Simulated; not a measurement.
# 128-atom supercell of rocksalt MgO

Aim: the perfect cell at several levels of theory (PBEsol, HSE06 and r²SCAN), as the reference that defects and stacks are counted from.

Method: density functional theory, PAW datasets, plane waves.

### 1 The system as built

128 atoms (64 O, 64 Mg); a = 11.920 Å, b = 11.920 Å, c = 11.920 Å, α = 60.00°, β = 60.00°, γ = 60.00°.

Plan of the steps: (2) PBEsol single point at the Γ point alone, on 1 × NVIDIA GB300 with 8 threads of Arm Neoverse-V2; (3) HSE06 single point at the Γ point alone, on 1 × NVIDIA GB300 with 8 threads of Arm Neoverse-V2; (4) r²SCAN single point at the Γ point alone, on 1 × NVIDIA GB300 with 8 threads of Arm Neoverse-V2.

### 2 Single point with PBEsol

File in.yaml:

```yaml
crystal:
  lattice:
    - [0.000000, 8.428808, 8.428808]
    - [8.428808, 0.000000, 8.428808]
    - [8.428808, 8.428808, 0.000000]
  atoms:
    - { symbol: O, position: [0.375000, 0.125000, 0.125000] }
    - { symbol: O, position: [0.875000, 0.125000, 0.125000] }
    - { symbol: O, position: [0.125000, 0.375000, 0.375000] }
    - { symbol: O, position: [0.375000, 0.625000, 0.125000] }
    - { symbol: O, position: [0.375000, 0.125000, 0.625000] }
    - { symbol: O, position: [0.625000, 0.375000, 0.375000] }
    - { symbol: O, position: [0.875000, 0.625000, 0.125000] }
    - { symbol: O, position: [0.875000, 0.125000, 0.625000] }
    - { symbol: O, position: [0.125000, 0.875000, 0.375000] }
    - { symbol: O, position: [0.125000, 0.375000, 0.875000] }
    - { symbol: O, position: [0.375000, 0.625000, 0.625000] }
    - { symbol: O, position: [0.625000, 0.875000, 0.375000] }
    - { symbol: O, position: [0.625000, 0.375000, 0.875000] }
    - { symbol: O, position: [0.875000, 0.625000, 0.625000] }
    - { symbol: O, position: [0.125000, 0.875000, 0.875000] }
    - { symbol: O, position: [0.625000, 0.875000, 0.875000] }
    - { symbol: O, position: [0.125000, 0.375000, 0.125000] }
    - { symbol: O, position: [0.375000, 0.125000, 0.375000] }
    - { symbol: O, position: [0.625000, 0.375000, 0.125000] }
    - { symbol: O, position: [0.875000, 0.125000, 0.375000] }
    - { symbol: O, position: [0.125000, 0.875000, 0.125000] }
    - { symbol: O, position: [0.125000, 0.375000, 0.625000] }
    - { symbol: O, position: [0.375000, 0.625000, 0.375000] }
    - { symbol: O, position: [0.625000, 0.875000, 0.125000] }
    - { symbol: O, position: [0.375000, 0.125000, 0.875000] }
    - { symbol: O, position: [0.625000, 0.375000, 0.625000] }
    - { symbol: O, position: [0.875000, 0.625000, 0.375000] }
    - { symbol: O, position: [0.875000, 0.125000, 0.875000] }
    - { symbol: O, position: [0.125000, 0.875000, 0.625000] }
    - { symbol: O, position: [0.375000, 0.625000, 0.875000] }
    - { symbol: O, position: [0.625000, 0.875000, 0.625000] }
    - { symbol: O, position: [0.875000, 0.625000, 0.875000] }
    - { symbol: O, position: [0.125000, 0.125000, 0.375000] }
    - { symbol: O, position: [0.375000, 0.375000, 0.125000] }
    - { symbol: O, position: [0.625000, 0.125000, 0.375000] }
    - { symbol: O, position: [0.875000, 0.375000, 0.125000] }
    - { symbol: O, position: [0.125000, 0.625000, 0.375000] }
    - { symbol: O, position: [0.375000, 0.875000, 0.125000] }
    - { symbol: O, position: [0.125000, 0.125000, 0.875000] }
    - { symbol: O, position: [0.375000, 0.375000, 0.625000] }
    - { symbol: O, position: [0.625000, 0.625000, 0.375000] }
    - { symbol: O, position: [0.875000, 0.875000, 0.125000] }
    - { symbol: O, position: [0.625000, 0.125000, 0.875000] }
    - { symbol: O, position: [0.875000, 0.375000, 0.625000] }
    - { symbol: O, position: [0.125000, 0.625000, 0.875000] }
    - { symbol: O, position: [0.375000, 0.875000, 0.625000] }
    - { symbol: O, position: [0.625000, 0.625000, 0.875000] }
    - { symbol: O, position: [0.875000, 0.875000, 0.625000] }
    - { symbol: O, position: [0.125000, 0.125000, 0.125000] }
    - { symbol: O, position: [0.625000, 0.125000, 0.125000] }
    - { symbol: O, position: [0.125000, 0.625000, 0.125000] }
    - { symbol: O, position: [0.125000, 0.125000, 0.625000] }
    - { symbol: O, position: [0.375000, 0.375000, 0.375000] }
    - { symbol: O, position: [0.625000, 0.625000, 0.125000] }
    - { symbol: O, position: [0.625000, 0.125000, 0.625000] }
    - { symbol: O, position: [0.875000, 0.375000, 0.375000] }
    - { symbol: O, position: [0.125000, 0.625000, 0.625000] }
    - { symbol: O, position: [0.375000, 0.875000, 0.375000] }
    - { symbol: O, position: [0.375000, 0.375000, 0.875000] }
    - { symbol: O, position: [0.625000, 0.625000, 0.625000] }
    - { symbol: O, position: [0.875000, 0.875000, 0.375000] }
    - { symbol: O, position: [0.875000, 0.375000, 0.875000] }
    - { symbol: O, position: [0.375000, 0.875000, 0.875000] }
    - { symbol: O, position: [0.875000, 0.875000, 0.875000] }
    - { symbol: Mg, position: [0.000000, 0.000000, 0.000000] }
    - { symbol: Mg, position: [0.500000, 0.000000, 0.000000] }
    - { symbol: Mg, position: [0.000000, 0.500000, 0.000000] }
    - { symbol: Mg, position: [0.000000, 0.000000, 0.500000] }
    - { symbol: Mg, position: [0.250000, 0.250000, 0.250000] }
    - { symbol: Mg, position: [0.500000, 0.500000, 0.000000] }
    - { symbol: Mg, position: [0.500000, 0.000000, 0.500000] }
    - { symbol: Mg, position: [0.750000, 0.250000, 0.250000] }
    - { symbol: Mg, position: [0.000000, 0.500000, 0.500000] }
    - { symbol: Mg, position: [0.250000, 0.750000, 0.250000] }
    - { symbol: Mg, position: [0.250000, 0.250000, 0.750000] }
    - { symbol: Mg, position: [0.500000, 0.500000, 0.500000] }
    - { symbol: Mg, position: [0.750000, 0.750000, 0.250000] }
    - { symbol: Mg, position: [0.750000, 0.250000, 0.750000] }
    - { symbol: Mg, position: [0.250000, 0.750000, 0.750000] }
    - { symbol: Mg, position: [0.750000, 0.750000, 0.750000] }
    - { symbol: Mg, position: [0.000000, 0.000000, 0.250000] }
    - { symbol: Mg, position: [0.250000, 0.250000, 0.000000] }
    - { symbol: Mg, position: [0.500000, 0.000000, 0.250000] }
    - { symbol: Mg, position: [0.750000, 0.250000, 0.000000] }
    - { symbol: Mg, position: [0.000000, 0.500000, 0.250000] }
    - { symbol: Mg, position: [0.250000, 0.750000, 0.000000] }
    - { symbol: Mg, position: [0.000000, 0.000000, 0.750000] }
    - { symbol: Mg, position: [0.250000, 0.250000, 0.500000] }
    - { symbol: Mg, position: [0.500000, 0.500000, 0.250000] }
    - { symbol: Mg, position: [0.750000, 0.750000, 0.000000] }
    - { symbol: Mg, position: [0.500000, 0.000000, 0.750000] }
    - { symbol: Mg, position: [0.750000, 0.250000, 0.500000] }
    - { symbol: Mg, position: [0.000000, 0.500000, 0.750000] }
    - { symbol: Mg, position: [0.250000, 0.750000, 0.500000] }
    - { symbol: Mg, position: [0.500000, 0.500000, 0.750000] }
    - { symbol: Mg, position: [0.750000, 0.750000, 0.500000] }
    - { symbol: Mg, position: [0.000000, 0.250000, 0.000000] }
    - { symbol: Mg, position: [0.250000, 0.000000, 0.250000] }
    - { symbol: Mg, position: [0.500000, 0.250000, 0.000000] }
    - { symbol: Mg, position: [0.750000, 0.000000, 0.250000] }
    - { symbol: Mg, position: [0.000000, 0.750000, 0.000000] }
    - { symbol: Mg, position: [0.000000, 0.250000, 0.500000] }
    - { symbol: Mg, position: [0.250000, 0.500000, 0.250000] }
    - { symbol: Mg, position: [0.500000, 0.750000, 0.000000] }
    - { symbol: Mg, position: [0.250000, 0.000000, 0.750000] }
    - { symbol: Mg, position: [0.500000, 0.250000, 0.500000] }
    - { symbol: Mg, position: [0.750000, 0.500000, 0.250000] }
    - { symbol: Mg, position: [0.750000, 0.000000, 0.750000] }
    - { symbol: Mg, position: [0.000000, 0.750000, 0.500000] }
    - { symbol: Mg, position: [0.250000, 0.500000, 0.750000] }
    - { symbol: Mg, position: [0.500000, 0.750000, 0.500000] }
    - { symbol: Mg, position: [0.750000, 0.500000, 0.750000] }
    - { symbol: Mg, position: [0.250000, 0.000000, 0.000000] }
    - { symbol: Mg, position: [0.750000, 0.000000, 0.000000] }
    - { symbol: Mg, position: [0.000000, 0.250000, 0.250000] }
    - { symbol: Mg, position: [0.250000, 0.500000, 0.000000] }
    - { symbol: Mg, position: [0.250000, 0.000000, 0.500000] }
    - { symbol: Mg, position: [0.500000, 0.250000, 0.250000] }
    - { symbol: Mg, position: [0.750000, 0.500000, 0.000000] }
    - { symbol: Mg, position: [0.750000, 0.000000, 0.500000] }
    - { symbol: Mg, position: [0.000000, 0.750000, 0.250000] }
    - { symbol: Mg, position: [0.000000, 0.250000, 0.750000] }
    - { symbol: Mg, position: [0.250000, 0.500000, 0.500000] }
    - { symbol: Mg, position: [0.500000, 0.750000, 0.250000] }
    - { symbol: Mg, position: [0.500000, 0.250000, 0.750000] }
    - { symbol: Mg, position: [0.750000, 0.500000, 0.500000] }
    - { symbol: Mg, position: [0.000000, 0.750000, 0.750000] }
    - { symbol: Mg, position: [0.500000, 0.750000, 0.750000] }
kpoints:
  mp_grid: { grid: [1, 1, 1] }
hamiltonian:
  xc: pbesol
scf:
  occupations: { method: fermi_dirac, width: 0.01 }
output:
  forces: true
  eigenvalues: true
  stress: true
  populations: true
  eigenstates: { kpoints: [[0, 0, 0]], e_range: [-6.0, 6.0], localisation: true }
```

### 3 HSE06 single point

Edit in.yaml of step 2 so:

```diff
@@ -137,3 +137,3 @@
 hamiltonian:
-  xc: pbesol
+  xc: hse06
 scf:
@@ -143,3 +143,2 @@
   eigenvalues: true
-  stress: true
   populations: true
```

### 4 r²SCAN single point

Edit in.yaml of step 3 so:

```diff
@@ -137,3 +137,3 @@
 hamiltonian:
-  xc: hse06
+  xc: r2scan
 scf:
```

Before running it: what results should come out? Wanted: for each run, top filled to lowest empty; energy; pressure.

**Answer**, as computed:

```
 level         time  top filled to lowest empty (eV)  energy (eV/atom)  pressure (GPa)
PBEsol  5.2 s (GPU)                             4.61        -1237.9289           -0.01
 HSE06   59 s (GPU)                             6.47        -1247.1689               -
r²SCAN  6.7 s (GPU)                             5.61        -1249.1621               -
```

**Reading.** At the same k points, PBEsol gives a spacing 1.87 eV smaller and r²SCAN gives a spacing 0.87 eV smaller than the 6.47 eV of HSE06. A measured gap of O64Mg64 is 7.83 eV (quoted in “Electronic structure of alkaline earth and post-transition metal oxides”, 2009, arxiv:0908.1581); the PBEsol 4.61 eV misses it by -41.1 %. Other levels miss it by -17 % (HSE06), -28 % (r²SCAN). The calculated gaps hold no lattice vibrations or excitons. Exact exchange costs time: HSE06 ran about 11 times as long as PBEsol on the same kind of device. With one k point the spacing samples only the states that fold onto it, so it can exceed the gap over the zone.

**Sources of the measured values.**

“Electronic structure of alkaline earth and post-transition metal oxides”, 2009, arxiv:0908.1581 quotes, for a bulk crystal of O64Mg64: band gap 7.83 eV.
